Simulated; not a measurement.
Molecular dynamics of Os$_{4}$F$_{23}$, charge +1

input.yaml

```yaml
crystal:
  lattice:
    - [8.634665, 0.0, 0.0]
    - [0.0, 5.019935, 0.0]
    - [0.0, 0.0, 9.468815]
  atoms:
    - { symbol: Os, position: [0.47393786, 0.31120598, 0.13840923] }
    - { symbol: Os, position: [-0.01994792, 0.91214588, 0.36310033] }
    - { symbol: Os, position: [-0.01145721, 0.0952178, 0.87147846] }
    - { symbol: Os, position: [0.54119676, 0.67574856, 0.62251745] }
    - { symbol: F, position: [0.8729223, -0.13547187, 0.98025698] }
    - { symbol: F, position: [0.71555877, 0.51260859, 0.57382619] }
    - { symbol: F, position: [0.36083217, 0.43529205, -0.01772126] }
    - { symbol: F, position: [0.40592548, 0.41590489, 0.57798182] }
    - { symbol: F, position: [0.00448122, 0.88745828, 0.72301349] }
    - { symbol: F, position: [0.0019343, 0.1298317, 0.22581147] }
    - { symbol: F, position: [0.33141161, 0.45664993, 0.26791399] }
    - { symbol: F, position: [0.38069371, 0.89857102, 0.65857317] }
    - { symbol: F, position: [0.16433882, 0.25434707, 0.77930162] }
    - { symbol: F, position: [0.78642403, 0.87989118, 0.40120858] }
    - { symbol: F, position: [0.58333755, 0.27277227, 0.30058683] }
    - { symbol: F, position: [0.03023975, 0.6558978, 0.21514833] }
    - { symbol: F, position: [0.37777292, -0.00455039, 0.17666882] }
    - { symbol: F, position: [0.59160381, 0.53239544, 0.78385118] }
    - { symbol: F, position: [0.85307165, 0.23903698, 0.76100976] }
    - { symbol: F, position: [0.63579809, 0.98573318, 0.66267027] }
    - { symbol: F, position: [-0.03090477, 0.36302918, 0.99750307] }
    - { symbol: F, position: [0.11564253, 0.7387895, 0.46469167] }
    - { symbol: F, position: [0.60031871, 0.11905046, 0.02286737] }
    - { symbol: F, position: [0.50365291, 0.71756254, 0.43141916] }
    - { symbol: F, position: [0.14658878, -0.03497772, 0.97361322] }
    - { symbol: F, position: [0.98534622, 1.17636248, 0.49121974] }
    - { symbol: F, position: [0.59218912, 0.57052935, 0.09957296] }
total_charge: 1
basis:
  ecutwfc: 420.0
kpoints:
  mp_grid: { grid: [1, 2, 1] }
hamiltonian:
  xc: lda
scf:
  occupations: { method: fermi_dirac, width: 0.05 }
  lower_state_search: "off"
md:
  timestep: 2
  n_steps: 220
  ensemble: nvt_langevin
  temperature: 1440.0
  initial_velocities: maxwell_boltzmann
  seed: 257814
  friction: 0.05
```

Launched with:

```bash
$ dft run input.yaml --threads 1 --pin off --max-ram 3072MiB --backend cpu --events-out ev --progress --plain --runs-dir out
```

It goes on from the last frame of an earlier run, with new velocities.

Output, in part (step lines):

```
md step     0: t =     0.00 fs  T =  1386.7 K  F+E_penalty+E_count = -62706.84925488 eV  E_kin = 4.839494 eV  (37 SCF iters)
md step     1: t =     2.00 fs  T =  1381.7 K  F+E_penalty+E_count = -62707.03693800 eV  E_kin = 4.822281 eV  (29 SCF iters)
md step     2: t =     4.00 fs  T =  1324.0 K  F+E_penalty+E_count = -62707.26518592 eV  E_kin = 4.620629 eV  (29 SCF iters)
md step     3: t =     6.00 fs  T =  1096.5 K  F+E_penalty+E_count = -62707.39920005 eV  E_kin = 3.826894 eV  (29 SCF iters)
md step     4: t =     8.00 fs  T =  1061.4 K  F+E_penalty+E_count = -62707.39797778 eV  E_kin = 3.704308 eV  (28 SCF iters)
md step     5: t =    10.00 fs  T =  1222.8 K  F+E_penalty+E_count = -62707.32335850 eV  E_kin = 4.267707 eV  (22 SCF iters)
md step     6: t =    12.00 fs  T =  1476.2 K  F+E_penalty+E_count = -62707.17503938 eV  E_kin = 5.152137 eV  (25 SCF iters)
md step     7: t =    14.00 fs  T =  1418.0 K  F+E_penalty+E_count = -62706.90454566 eV  E_kin = 4.948718 eV  (21 SCF iters)
[... lines left out ...]
md step   220: t =   440.00 fs  T =  1364.4 K  F+E_penalty+E_count = -62706.68227078 eV  E_kin = 4.761851 eV  (28 SCF iters)
```

The steps, from the saved trajectory:

```csv
time (fs),T (K),potential energy less start (eV)
0.0,1387,0.000
14.0,1418,-0.055
28.0,1328,0.358
42.0,1291,0.455
56.0,1172,0.527
70.0,1359,0.120
84.0,1329,0.279
98.0,1585,0.403
112.0,1272,0.381
126.0,1263,0.784
140.0,1392,-0.116
154.0,1573,1.033
168.0,1374,0.793
182.0,1924,0.695
196.0,1437,1.203
210.0,1292,1.053
224.0,1164,0.968
238.0,1344,0.195
252.0,1133,0.499
266.0,1375,0.472
280.0,1542,-0.326
294.0,1439,0.179
308.0,1397,-0.043
322.0,1495,0.331
336.0,1255,1.124
350.0,1589,0.772
364.0,1366,0.265
378.0,1023,0.026
392.0,1168,-0.105
406.0,1664,-0.648
420.0,1128,-0.477
434.0,1422,0.073
```

The run went to its last step. A run of 0.44 ps of so small a system gives no equilibrium averages. Limits of this set-up: coarse k mesh, charged cell in a uniform background, uncorrected.

Mean squared displacements from the first frame to the last, about the centre of mass: Os 0.08 Å², F 0.36 Å².

Last frame:

```xyz
27
Lattice="8.6347 0.0000 0.0000 0.0000 5.0199 0.0000 0.0000 0.0000 9.4688" Properties=species:S:1:pos:R:3
Os 4.121 1.542 1.165
Os -0.157 4.815 3.535
Os 0.429 0.444 8.292
Os 4.958 3.137 5.923
F 7.610 -0.299 9.037
F 6.170 1.955 5.384
F 3.130 2.359 -0.308
F 3.811 1.747 5.491
F 0.304 4.226 6.811
F 0.680 1.165 2.654
F 2.960 2.264 2.378
F 4.053 4.602 6.273
F 2.038 0.857 7.532
F 6.821 4.603 3.907
F 5.146 0.846 2.672
F -0.611 3.890 1.889
F 3.172 0.094 1.306
F 5.362 2.662 7.621
F 7.987 1.555 7.337
F 6.230 4.369 5.926
F 0.542 1.498 9.722
F 0.773 3.288 3.752
F 5.260 0.600 0.059
F 4.427 3.421 4.134
F 1.157 -0.941 9.217
F 8.349 6.031 5.099
F 5.245 2.912 1.433
```

Run time: 22 min on 1 thread of AMD EPYC 9R14 (Zen 4), with other jobs on the host, peak memory 0.76 GiB.
